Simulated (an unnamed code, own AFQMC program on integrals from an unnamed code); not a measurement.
# AlGeH (triplet): quantum Monte Carlo beside coupled cluster at distance Ge1–Al2 = 5.328 Å, cc-pVDZ

How near does AFQMC come to the top of the ladder for AlGeH (triplet)?

Method: cc-pVDZ, frozen cores; program: unnamed code, Gaussian basis, and an in-house AFQMC program on its integrals; all values are calculated.

Plan: PBE (unrestricted); r2SCAN (unrestricted); PBE0 (unrestricted); B3LYP (unrestricted); wB97M-V (unrestricted); B2PLYP (unrestricted); CCSD(T) on UHF; CCSDT(Q) on UHF; Phaseless AFQMC, CISD trial on UHF; Phaseless AFQMC, single-determinant trial on UHF; Free-projection AFQMC, CISD trial on UHF; Phaseless AFQMC, CISD trial on UHF.

1 further run of the same task is left out (it didn't finish).

### Step 1. The geometry

The geometry derives from a PBE0/def2-TZVP stationary point (not a proven minimum). One bond is set to the value named and the two fragments are kept rigid. No spin-orbit coupling is included. The filled d shell of Ge may be among the frozen orbitals whatever the setting's name suggests; the logs give the count.

3 atoms, charge 0, spin multiplicity 3.

Atoms are counted from 1 here; the program's logs count them from 0.

Bond lengths: Al2–H3 1.601 Å.

### Step 2. PBE (unrestricted)

in.yaml reads:

```yaml
crystal:
  periodic: [false, false, false]
  atoms:
    - {symbol: Ge, position_ang: [0.000000, 0.000000, 4.085697]}
    - {symbol: Al, position_ang: [0.000000, 0.000000, -1.242303]}
    - {symbol: H, position_ang: [0.000000, 0.000000, -2.843395]}
basis:
  gaussian: {orbitals: cc-pVDZ}
magnetization: {spin_polarized: true, initial_magnetization: 2}
hamiltonian: {xc: {name: PBE}}
output: {orbitals: {seedname: orbitals}}
```

Run with:

```sh
$ dft run in.yaml --threads 1 --pin off --events-out ev --progress --plain --max-ram 1382MiB
```

The log of the run:

```text
Functional definition: PBE
  name "PBE"
  cite "Perdew, Burke & Ernzerhof, Phys. Rev. Lett. 77, 3865 (1996) doi:10.1103/PhysRevLett.77.3865"
  parent pbe
  parameter kappa = 0.804
  parameter beta = 0.06672455060314922
  exchange = pbe_x(kappa = kappa, mu = beta*pi^2/3)
  correlation = pbe_c(beta = beta)
553 factors; integrals over basis functions are off by at most 1.1e-3 eV
mean field evaluation 1: about -63113.4633 eV, gradient 8.4e0 eV
mean field evaluation 2: about -63110.5343 eV, gradient 1.3e1 eV
mean field evaluation 4: about -63114.1166 eV, gradient 1.0e0 eV
mean field evaluation 8: about -63114.1283 eV, gradient 5.0e-2 eV
mean field evaluation 16: about -63114.1417 eV, gradient 1.7e-1 eV
mean field evaluation 32: about -63113.4633 eV, gradient 8.4e0 eV
mean field evaluation 64: about -63114.1283 eV, gradient 2.2e-4 eV
mean field evaluation 96: about -63105.2040 eV, gradient 1.0e1 eV
mean field -63114.18070315 eV, -2319.4033605124 hartree, gradient 9.3e-7 eV, S^2 2.004104; 5 other end points of the search recorded, 0 dependent functions left out
reference -63114.18074431 eV, -2319.4033620251 hartree; 24, 22 occupied and 26, 28 virtual orbitals, 553 factors
Total energy: -63114.18074431 eV, -2319.4033620251 hartree
```

Wall time 4 s (1 thread of Intel Xeon Platinum 8488C (Sapphire Rapids), shared host).

From the report: ⟨S²⟩ of the determinant 2.004 (pure triplet: 2.00).

### Step 3. r2SCAN (unrestricted)

Changes to in.yaml since step 2:

```diff
@@ -9,3 +9,2 @@
 magnetization: {spin_polarized: true, initial_magnetization: 2}
-hamiltonian: {xc: {name: PBE}}
-output: {orbitals: {seedname: orbitals}}
+hamiltonian: {xc: {name: r2SCAN}}
```

Launched as before.

The log of the run:

```text
Functional definition: r2SCAN
  name "r2SCAN"
  cite "Furness, Kaplan, Ning, Perdew & Sun, J. Phys. Chem. Lett. 11, 8208 (2020) doi:10.1021/acs.jpclett.0c02405"
  cite "Furness, Kaplan, Ning, Perdew & Sun, J. Phys. Chem. Lett. 11, 9248 (2020) doi:10.1021/acs.jpclett.0c03077"
  parent r2scan
  parameter k0 = 0.174
  parameter k1 = 0.065
  parameter a1 = 4.9479
  exchange = r2scan_x(k0 = k0, k1 = k1, a1 = a1)
  correlation = r2scan_c
553 factors; integrals over basis functions are off by at most 1.1e-3 eV
mean field evaluation 1: about -63124.7409 eV, gradient 7.0e0 eV
mean field evaluation 2: about -63124.9799 eV, gradient 4.3e0 eV
mean field evaluation 4: about -63125.2323 eV, gradient 1.9e-1 eV
mean field evaluation 8: about -63125.2328 eV, gradient 7.2e-3 eV
mean field evaluation 16: about -63125.2328 eV, gradient 2.9e-5 eV
mean field evaluation 32: about -63125.1798 eV, gradient 3.3e-6 eV
mean field -63125.23283120 eV, -2319.8095187271 hartree, gradient 3.0e-6 eV, S^2 2.006090; 5 other end points of the search recorded, 0 dependent functions left out
reference -63125.23284619 eV, -2319.8095192777 hartree; 24, 22 occupied and 26, 28 virtual orbitals, 553 factors
Total energy: -63125.23284619 eV, -2319.8095192777 hartree
```

Run time: 6.5 s. Hardware: 1 thread of Intel Xeon Platinum 8488C (Sapphire Rapids), shared host.

From the report: ⟨S²⟩ of the determinant 2.006 (pure triplet: 2.00).

### Step 4. PBE0 (unrestricted)

Changes to in.yaml since step 3:

```diff
@@ -9,2 +9,3 @@
 magnetization: {spin_polarized: true, initial_magnetization: 2}
-hamiltonian: {xc: {name: r2SCAN}}
+hamiltonian: {xc: {name: PBE0}}
+output: {orbitals: {seedname: orbitals}}
```

The command is unchanged.

The log of the run:

```text
Functional definition: PBE0
  name "PBE0"
  cite "Adamo & Barone, J. Chem. Phys. 110, 6158 (1999) doi:10.1063/1.478522"
  cite "Perdew, Burke & Ernzerhof, Phys. Rev. Lett. 77, 3865 (1996) doi:10.1103/PhysRevLett.77.3865"
  parent pbe
  parameter a = 0.25
  parameter kappa = 0.804
  parameter beta = 0.06672455060314922
  exchange = (1 - a)*pbe_x(kappa = kappa, mu = beta*pi^2/3) + a*exact_x
  correlation = pbe_c(beta = beta)
553 factors; integrals over basis functions are off by at most 1.1e-3 eV
mean field evaluation 1: about -63115.8647 eV, gradient 6.4e0 eV
mean field evaluation 2: about -63116.1929 eV, gradient 2.6e0 eV
mean field evaluation 4: about -63116.2701 eV, gradient 3.0e-1 eV
mean field evaluation 8: about -63116.2792 eV, gradient 1.8e-2 eV
mean field evaluation 16: about -63116.2792 eV, gradient 5.0e-5 eV
mean field evaluation 32: about -63116.3242 eV, gradient 3.6e-5 eV
mean field -63116.32421526 eV, -2319.4821331297 hartree, gradient 2.2e-6 eV, S^2 2.003236; 3 other end points of the search recorded, 0 dependent functions left out
reference -63116.32424616 eV, -2319.4821342651 hartree; 24, 22 occupied and 26, 28 virtual orbitals, 553 factors
Total energy: -63116.32424616 eV, -2319.4821342651 hartree
```

Run time: 4.6 s. Hardware: 1 thread of Intel Xeon Platinum 8488C (Sapphire Rapids), shared host.

From the report: ⟨S²⟩ of the determinant 2.003 (pure triplet: 2.00).

### Step 5. B3LYP (unrestricted)

Changes to in.yaml since step 4:

```diff
@@ -9,3 +9,2 @@
 magnetization: {spin_polarized: true, initial_magnetization: 2}
-hamiltonian: {xc: {name: PBE0}}
-output: {orbitals: {seedname: orbitals}}
+hamiltonian: {xc: {name: B3LYP}}
```

The command is unchanged.

The log of the run:

```text
Functional definition: B3LYP
  name "B3LYP"
  cite "Stephens, Devlin, Chabalowski & Frisch, J. Phys. Chem. 98, 11623 (1994) doi:10.1021/j100096a001"
  cite "Becke, Phys. Rev. A 38, 3098 (1988) doi:10.1103/PhysRevA.38.3098"
  cite "Lee, Yang & Parr, Phys. Rev. B 37, 785 (1988) doi:10.1103/PhysRevB.37.785"
  cite "Vosko, Wilk & Nusair, Can. J. Phys. 58, 1200 (1980) doi:10.1139/p80-159"
  parameter a0 = 0.2
  parameter ax = 0.72
  parameter ac = 0.81
  exchange = (1 - a0 - ax)*slater_x + ax*b88_x + a0*exact_x
  correlation = (1 - ac)*vwn_rpa_c + ac*lyp_c
553 factors; integrals over basis functions are off by at most 1.1e-3 eV
mean field evaluation 1: about -63128.0887 eV, gradient 7.2e0 eV
mean field evaluation 2: about -63128.4579 eV, gradient 3.4e0 eV
mean field evaluation 4: about -63128.5883 eV, gradient 3.6e-1 eV
mean field evaluation 8: about -63128.5965 eV, gradient 2.1e-2 eV
mean field evaluation 16: about -63128.6002 eV, gradient 2.2e-1 eV
mean field evaluation 32: about -63128.6427 eV, gradient 5.0e-6 eV
mean field -63128.64265058 eV, -2319.9348272781 hartree, gradient 3.3e-6 eV, S^2 2.002100; 5 other end points of the search recorded, 0 dependent functions left out
reference -63128.64289845 eV, -2319.9348363870 hartree; 24, 22 occupied and 26, 28 virtual orbitals, 553 factors
Total energy: -63128.64289845 eV, -2319.9348363870 hartree
```

It took 4.7 s on 1 thread of Intel Xeon Platinum 8488C (Sapphire Rapids), shared host.

From the report: ⟨S²⟩ of the determinant 2.002 (pure triplet: 2.00).

### Step 6. wB97M-V (unrestricted)

Changes to in.yaml since step 5:

```diff
@@ -9,2 +9,3 @@
 magnetization: {spin_polarized: true, initial_magnetization: 2}
-hamiltonian: {xc: {name: B3LYP}}
+hamiltonian: {xc: {name: wB97M-V}}
+output: {orbitals: {seedname: orbitals}}
```

The command is unchanged.

The log of the run:

```text
Functional definition: wB97M-V
  name "wB97M-V"
  cite "Mardirossian & Head-Gordon, J. Chem. Phys. 144, 214110 (2016) doi:10.1063/1.4952647"
  cite "Becke, J. Chem. Phys. 107, 8554 (1997) doi:10.1063/1.475007"
  cite "Vydrov & Van Voorhis, J. Chem. Phys. 133, 244103 (2010) doi:10.1063/1.3521275"
  # Of w^i u^j: cxij and so on, Table III.
  parameter omega = 0.3/bohr
  parameter cx = 0.15
  parameter cx01 = 1.007
  parameter cx10 = 0.259
  parameter css00 = 0.443
  parameter css04 = -1.437
  parameter css10 = -4.535
  parameter css20 = -3.390
  parameter css43 = 4.278
  parameter cos00 = 1.000
  parameter cos10 = 1.358
  parameter cos20 = 2.924
  parameter cos21 = -8.812
  parameter cos60 = -1.390
  parameter cos61 = 9.142
  parameter b = 6.0
  parameter c = 0.01
  gx(w, u) = 1 - cx + cx01*u + cx10*w
  gss(w, u) = css00 + css04*u^4 + css10*w + css20*w^2 + css43*w^4*u^3
  gos(w, u) = cos00 + cos10*w + (cos20 + cos21*u)*w^2 + (cos60 + cos61*u)*w^6
  exchange = spin_sum(e_x_unif_sr(omega)*gx(b97_w, b97_u_x)) + cx*exact_x_sr(omega) + exact_x_lr(omega)
  correlation = spin_sum(e_c_pw_mod_same_spin*gss(b97_w, b97_u_same))
      + integral(e_c_pw_mod_opposite_spin*gos(b97_w_opposite, b97_u_opposite)) + vv10(b, c)
553 factors; integrals over basis functions are off by at most 1.1e-3 eV
168 factors; integrals over basis functions are off by at most 2.1e-5 eV
mean field evaluation 1: about -63122.7646 eV, gradient 6.2e0 eV
mean field evaluation 2: about -63123.1609 eV, gradient 1.3e0 eV
mean field evaluation 4: about -63123.1848 eV, gradient 3.5e-1 eV
mean field evaluation 8: about -63123.1875 eV, gradient 1.1e-2 eV
mean field evaluation 16: about -63123.1901 eV, gradient 2.4e-1 eV
mean field evaluation 32: about -63123.2249 eV, gradient 9.3e-6 eV
mean field -63123.22490991 eV, -2319.7357289806 hartree, gradient 1.3e-6 eV, S^2 2.002317; 2 other end points of the search recorded, 0 dependent functions left out
reference -63123.22495408 eV, -2319.7357306038 hartree; 24, 22 occupied and 26, 28 virtual orbitals, 553 factors
Total energy: -63123.22495408 eV, -2319.7357306038 hartree
```

Wall time 22 s (1 thread of Intel Xeon Platinum 8488C (Sapphire Rapids), shared host); peak memory 0.26 GiB.

From the report: ⟨S²⟩ of the determinant 2.002 (pure triplet: 2.00).

### Step 7. B2PLYP (unrestricted)

Changes to in.yaml since step 6:

```diff
@@ -9,3 +9,3 @@
 magnetization: {spin_polarized: true, initial_magnetization: 2}
-hamiltonian: {xc: {name: wB97M-V}}
-output: {orbitals: {seedname: orbitals}}
+hamiltonian: {xc: {name: B2PLYP}}
+correlation: {electrons: outside_noble_gas}
```

Launched as before.

The log of the run:

```text
Functional definition: B2PLYP
  name "B2PLYP"
  cite "Grimme, J. Chem. Phys. 124, 034108 (2006) doi:10.1063/1.2148954"
  cite "Becke, Phys. Rev. A 38, 3098 (1988) doi:10.1103/PhysRevA.38.3098"
  cite "Lee, Yang & Parr, Phys. Rev. B 37, 785 (1988) doi:10.1103/PhysRevB.37.785"
  parameter a = 0.53
  parameter c = 0.27
  exchange = (1 - a)*b88_x + a*exact_x
  correlation = (1 - c)*lyp_c + c*(mp2_os + mp2_ss)
553 factors; integrals over basis functions are off by at most 1.1e-3 eV
mean field evaluation 1: about -63110.9119 eV, gradient 5.5e0 eV
mean field evaluation 2: about -63110.9124 eV, gradient 5.5e0 eV
mean field evaluation 4: about -63111.2632 eV, gradient 2.8e-1 eV
mean field evaluation 8: about -63111.2647 eV, gradient 1.1e-2 eV
mean field evaluation 16: about -63111.2647 eV, gradient 7.0e-6 eV
mean field evaluation 32: about -63111.3127 eV, gradient 1.4e-7 eV
mean field evaluation 64: about -63111.3086 eV, gradient 2.2e-1 eV
mean field -63111.31272650 eV, -2319.2979643147 hartree, gradient 4.3e-8 eV, S^2 2.004009; 7 other end points of the search recorded, 0 dependent functions left out
19 core orbitals not correlated: weight in the atoms' cores, before any rotation towards them, 1.000 or more for the frozen orbitals, at most 0.000 for the correlated occupied ones
reference -63111.31288287 eV, -2319.2979700612 hartree; 5, 3 occupied and 26, 28 virtual orbitals, 553 factors
second order -3.22062965 eV of doubles, -0.00000000 eV of singles
Total energy: -63112.18245288 eV, -2319.3299261695 hartree
```

Run time: 7 s. Hardware: 1 thread of Intel Xeon Platinum 8488C (Sapphire Rapids), shared host.

From the report: ⟨S²⟩ of the determinant 2.004 (pure triplet: 2.00).

### Step 8. CCSD(T) on UHF

Changes to in.yaml since step 7:

```diff
@@ -9,3 +9,2 @@
 magnetization: {spin_polarized: true, initial_magnetization: 2}
-hamiltonian: {xc: {name: B2PLYP}}
-correlation: {electrons: outside_noble_gas}
+correlation: {method: ccsd_t, electrons: outside_noble_gas, hamiltonian_folder: ham}
```

The command is unchanged.

The log of the run:

```text
Functional definition: HF
  name "HF"
  cite "Fock, Z. Phys. 61, 126 (1930) doi:10.1007/BF01340294"
  parent pbe
  exchange = exact_x
  correlation = 0
553 factors; integrals over basis functions are off by at most 1.1e-3 eV
mean field evaluation 1: about -63068.5262 eV, gradient 5.7e0 eV
mean field evaluation 2: about -63068.5275 eV, gradient 5.7e0 eV
mean field evaluation 4: about -63069.0285 eV, gradient 3.7e-1 eV
mean field evaluation 8: about -63069.0322 eV, gradient 1.4e-3 eV
mean field evaluation 16: about -63069.0322 eV, gradient 4.3e-5 eV
mean field evaluation 32: about -63069.0972 eV, gradient 5.9e-2 eV
mean field evaluation 64: about -63069.0322 eV, gradient 2.6e-3 eV
mean field evaluation 96: about -63069.0750 eV, gradient 2.5e-1 eV
mean field evaluation 128: about -63068.5396 eV, gradient 5.5e0 eV
mean field evaluation 160: about -63069.0946 eV, gradient 1.5e-1 eV
mean field evaluation 192: about -63069.0494 eV, gradient 4.0e-1 eV
mean field evaluation 224: about -63069.0322 eV, gradient 1.8e-2 eV
mean field evaluation 256: about -63069.0480 eV, gradient 7.0e-4 eV
mean field evaluation 288: about -63067.5222 eV, gradient 7.2e-2 eV
mean field evaluation 320: about -63067.5224 eV, gradient 4.9e-4 eV
mean field evaluation 352: about -63067.5056 eV, gradient 2.8e-2 eV
mean field evaluation 384: about -63067.1036 eV, gradient 5.6e-4 eV
mean field evaluation 416: about -63067.1004 eV, gradient 5.7e-4 eV
mean field evaluation 448: about -63067.1200 eV, gradient 9.4e-4 eV
mean field evaluation 480: about -63067.0969 eV, gradient 3.5e-1 eV
mean field evaluation 512: about -63067.1033 eV, gradient 2.2e-1 eV
mean field evaluation 544: about -63066.1981 eV, gradient 1.8e-2 eV
mean field evaluation 576: about -63066.1862 eV, gradient 4.8e-1 eV
mean field evaluation 608: about -63069.0322 eV, gradient 2.7e-3 eV
mean field evaluation 640: about -63067.5258 eV, gradient 2.7e-3 eV
mean field evaluation 672: about -63067.5224 eV, gradient 9.0e-3 eV
mean field evaluation 704: about -63067.5056 eV, gradient 3.5e-2 eV
mean field evaluation 736: about -63067.5078 eV, gradient 2.8e-2 eV
mean field evaluation 768: about -63067.1008 eV, gradient 5.8e-2 eV
mean field evaluation 800: about -63067.1032 eV, gradient 9.4e-2 eV
mean field evaluation 832: about -63066.9047 eV, gradient 2.8e0 eV
mean field evaluation 864: about -63069.0814 eV, gradient 4.8e-1 eV
mean field evaluation 896: about -63067.4775 eV, gradient 1.3e0 eV
mean field evaluation 928: about -63067.5203 eV, gradient 1.2e-1 eV
mean field evaluation 960: about -63066.2932 eV, gradient 5.0e0 eV
mean field evaluation 992: about -63066.8443 eV, gradient 3.2e0 eV
mean field evaluation 1024: about -63067.1004 eV, gradient 1.3e-3 eV
mean field evaluation 1056: about -63067.1110 eV, gradient 2.2e-2 eV
mean field evaluation 1088: about -63062.9480 eV, gradient 8.2e0 eV
mean field evaluation 1120: about -63068.8370 eV, gradient 2.9e0 eV
mean field evaluation 1152: about -63067.5137 eV, gradient 8.3e-2 eV
mean field evaluation 1184: about -63067.5135 eV, gradient 5.4e-3 eV
mean field evaluation 1216: about -63066.8287 eV, gradient 2.8e0 eV
mean field evaluation 1248: about -63067.0973 eV, gradient 2.9e-1 eV
mean field evaluation 1280: about -63067.0828 eV, gradient 6.9e-1 eV
mean field evaluation 1312: about -63066.2390 eV, gradient 4.6e0 eV
mean field evaluation 1344: about -63069.0294 eV, gradient 4.9e-1 eV
mean field evaluation 1376: about -63067.5217 eV, gradient 5.9e-2 eV
mean field evaluation 1408: about -63067.5252 eV, gradient 1.2e-1 eV
mean field evaluation 1440: about -63067.5135 eV, gradient 1.8e-3 eV
mean field evaluation 1472: about -63067.5027 eV, gradient 2.9e-1 eV
mean field evaluation 1504: about -63067.5057 eV, gradient 8.0e-4 eV
mean field -63069.09761721 eV, -2317.7465876628 hartree, gradient 1.7e-6 eV, S^2 2.145552; 52 other end points of the search recorded, 0 dependent functions left out
determinant -63069.09761721 eV, -2317.7465876628 hartree, with singles and doubles -63072.62089950 eV, -2317.8760658988 hartree
determinant -63069.04803725 eV, -2317.7447656326 hartree, with singles and doubles -63072.57302618 eV, -2317.8743065867 hartree
determinant -63069.04710695 eV, -2317.7447314450 hartree, with singles and doubles -63072.57324201 eV, -2317.8743145183 hartree
determinant -63069.03217238 eV, -2317.7441826094 hartree, with singles and doubles -63072.58170269 eV, -2317.8746254426 hartree
determinant -63067.53586197 eV, -2317.6891942162 hartree, with singles and doubles -63070.41695829 eV, -2317.7950725531 hartree
determinant -63067.52575806 eV, -2317.6888229045 hartree, with singles and doubles -63070.40824455 eV, -2317.7947523292 hartree
determinant -63067.52238797 eV, -2317.6886990557 hartree, with singles and doubles -63070.40175517 eV, -2317.7945138488 hartree
determinant -63067.51347128 eV, -2317.6883713734 hartree, with singles and doubles -63070.39367121 eV, -2317.7942167686 hartree
determinant -63067.50717181 eV, -2317.6881398723 hartree, with singles and doubles -63070.38969133 eV, -2317.7940705107 hartree
determinant -63067.50715876 eV, -2317.6881393927 hartree, with singles and doubles -63070.38967735 eV, -2317.7940699970 hartree
determinant -63067.50566154 eV, -2317.6880843708 hartree, with singles and doubles -63070.38822322 eV, -2317.7940165587 hartree
determinant -63067.12003140 eV, -2317.6739127247 hartree, with singles and doubles -63070.41285334 eV, -2317.7949216991 hartree
determinant -63067.11100921 eV, -2317.6735811652 hartree, with singles and doubles -63070.40248912 eV, -2317.7945408208 hartree
determinant -63067.10359999 eV, -2317.6733088815 hartree, with singles and doubles -63070.38200830 eV, -2317.7937881646 hartree
determinant -63067.10342791 eV, -2317.6733025578 hartree, with singles and doubles -63070.39154001 eV, -2317.7941384484 hartree
determinant -63067.10039186 eV, -2317.6731909849 hartree, with singles and doubles -63070.37822987 eV, -2317.7936493100 hartree
determinant -63067.09583998 eV, -2317.6730237063 hartree, with singles and doubles -63070.38333975 eV, -2317.7938370947 hartree
determinant -63066.25326262 eV, -2317.6420595595 hartree, with singles and doubles -63069.66996350 eV, -2317.7676210010 hartree
determinant -63066.21827950 eV, -2317.6407739535 hartree, with singles and doubles -63069.64226481 eV, -2317.7666030927 hartree
determinant -63066.19808886 eV, -2317.6400319612 hartree, with singles and doubles -63069.62737583 eV, -2317.7660559329 hartree
determinant -63069.09761721 eV, -2317.7465876628 hartree, with singles and doubles -63072.62213169 eV, -2317.8761111810 hartree
determinant -63069.04803725 eV, -2317.7447656326 hartree, with singles and doubles -63072.58024168 eV, -2317.8745717514 hartree
determinant -63069.04710695 eV, -2317.7447314450 hartree, with singles and doubles -63072.58030357 eV, -2317.8745740258 hartree
determinant -63069.03217238 eV, -2317.7441826094 hartree, with singles and doubles -63072.58161838 eV, -2317.8746223443 hartree
determinant -63069.08855729 eV, -2317.7462547166 hartree, with singles and doubles -63072.62382068 eV, -2317.8761732502 hartree
determinant -63069.08855729 eV, -2317.7462547166 hartree, with singles and doubles -63072.62311444 eV, -2317.8761472962 hartree
19 core orbitals not correlated: weight in the atoms' cores, before any rotation towards them, 1.000 or more for the frozen orbitals, at most 0.000 for the correlated occupied ones
reference -63069.08855729 eV, -2317.7462547166 hartree; 5, 3 occupied and 26, 28 virtual orbitals, 553 factors
second order -2.50772953 eV of doubles, -0.00000000 eV of singles
cycle   1  -3.53455424 eV  change    2.9e-6 eV  update   2.0e-6
perturbative correction -0.04687925 eV, -0.0017227807 hartree
Total energy: -63072.66999078 eV, -2317.8778699699 hartree
```

Wall time 25 s (1 thread of Intel Xeon Platinum 8488C (Sapphire Rapids), shared host).

From the report: ⟨S²⟩ of the determinant 2.009 (pure triplet: 2.00); correlation -3.5814 eV; T1 0.011; largest double amplitude 0.10.

This run also writes the integrals to the folder ham.

[end of part 1 of 2]
